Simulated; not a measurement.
# TiTePd3: one candidate of a structure search

The task: take a trial cell of TiTePd3 to zero force and stress.

Method: DFT PBE, scalar-relativistic, plane waves, PAW.

2 further runs of the same task are left out: 1 that didn't finish, 1 set aside as unsound or not needed.

**1. The system as given**

It takes space group Pm-3m (No. 221, cubic). Conventional cell: a = 4.313 Å, b = 4.313 Å, c = 4.313 Å, α = 90.00°, β = 90.00°, γ = 90.00°. Around Ti (site symmetry m-3m) lie 6 Pd at 2.16 Å. Around Te (site symmetry m-3m) lie 12 Pd at 3.05 Å. Pd (site symmetry 4/mmm) has 2 Ti at 2.16 Å and 4 Te at 3.05 Å and 8 Pd at 3.05 Å as nearest neighbours.

Coordinates:

```cif
data_structure
_symmetry_space_group_name_H-M 'Pm-3m'
_symmetry_Int_Tables_number 221
_cell_length_a 4.3128
_cell_length_b 4.3128
_cell_length_c 4.3128
_cell_angle_alpha 90.000
_cell_angle_beta 90.000
_cell_angle_gamma 90.000
_cell_volume 80.22
loop_
_atom_site_label
_atom_site_type_symbol
_atom_site_symmetry_multiplicity
_atom_site_Wyckoff_symbol
_atom_site_fract_x
_atom_site_fract_y
_atom_site_fract_z
_atom_site_occupancy
Ti1 Ti 1 a 0.00000 0.00000 0.00000 1
Te1 Te 1 b 0.50000 0.50000 0.50000 1
Pd1 Pd 3 d 0.50000 0.00000 0.00000 1
```

A structure generator made this guess: species swapped into a database cell of RbCuBr3 (Pm-3m, No. 221), with Te on the Rb sites, Ti on the Cu sites and Pd on the Br sites. Lengths come from tabulated atomic sizes and are only a guess.

**2. Probe: one point on a coarse mesh**

Contents of input.yaml:

```yaml
crystal:
  lattice:
    - [4.31281469, 0.0, 0.0]
    - [0.0, 4.31281469, 0.0]
    - [0.0, 0.0, 4.31281469]
  atoms:
    - { symbol: Ti, position: [0.0, 0.0, 0.0] }
    - { symbol: Te, position: [0.5, 0.5, 0.5] }
    - { symbol: Pd, position: [0.5, 0.0, 0.0] }
    - { symbol: Pd, position: [0.0, 0.5, 0.0] }
    - { symbol: Pd, position: [0.0, 0.0, 0.5] }
basis:
  ecutwfc: 420
kpoints:
  mp_grid: { grid: [4, 4, 4] }
hamiltonian:
  xc: pbe
scf:
  occupations: { method: gaussian, width: 0.1 }
  lower_state_search: "off"
output:
  forces: true
  stress: true
  eigenvalues: true
```

The run is started by

```bash
$ dft run input.yaml --threads 1 --pin off --max-ram 2560MiB --backend cpu --events-out ev --progress --plain --runs-dir out
```

Log (excerpt; [...] marks lines left out):

```text
Warning: RAYON_NUM_THREADS=1 ignored (pool sized by the plan → 1); use --threads N
[...]
Pseudopotentials: kind: paw
Pseudopotential: Ti, paw, valence charge 12, recommended cutoff 420 eV (normal), Ti.paw
Pseudopotential: Te, paw, valence charge 16, recommended cutoff 420 eV (normal), Te.paw
Pseudopotential: Pd, paw, valence charge 18, recommended cutoff 420 eV (normal), Pd.paw
Functional definition: PBE
[...]
Crystal: 5 atoms, lattice volume = 80.220 Å³
Basis set: ecut = 420 eV, 1551 PW (Γ), exchange–correlation on 60×60×60 points (8 copies of the dense FFT grid, shifted against one another)
Bands: 50, of which v1, the nominal top of the filled ones, is band 41 counted from 1 (40 counted from 0)
[...]
SCF converged after 7 iterations
Free energy (F): -30393.466817 eV
[...]
E sigma→0 (E₀):  -30393.453944 eV
Entropy (-TS):   -0.025744 eV (-5.149 meV/atom)
Fermi energy:    19.260490 eV
[...]
--- Forces (eV/Å), atoms counted from 1 ---
  atom   1  Ti    -0.00000000     0.00000000    -0.00000000
  atom   2  Te     0.00000000    -0.00000000     0.00000000
  atom   3  Pd    -0.00000000    -0.00000000     0.00000000
  atom   4  Pd     0.00000000     0.00000000     0.00000000
  atom   5  Pd     0.00000000    -0.00000000    -0.00000000
[...]
--- Stress (GPa, compression-positive) ---
       45.312240       0.000000       0.000000
       -0.000000      45.312240       0.000000
       -0.000000       0.000000      45.312240
  P = ⅓ Tr σ = 45.3122 GPa (453.122 kbar)
--- Band table (eV; the first three rows and the last of 10) ---
[...]
```

Wall time 2.4 s (1 thread of Arm Neoverse V1, shared host); peak memory 0.35 GiB.

Read-out: pressure 45.3 GPa, largest force 0.00 eV/Å, gap on this mesh none (metal). A cheap, loose relaxation comes first.

(Part 1 of 3 ends here.)
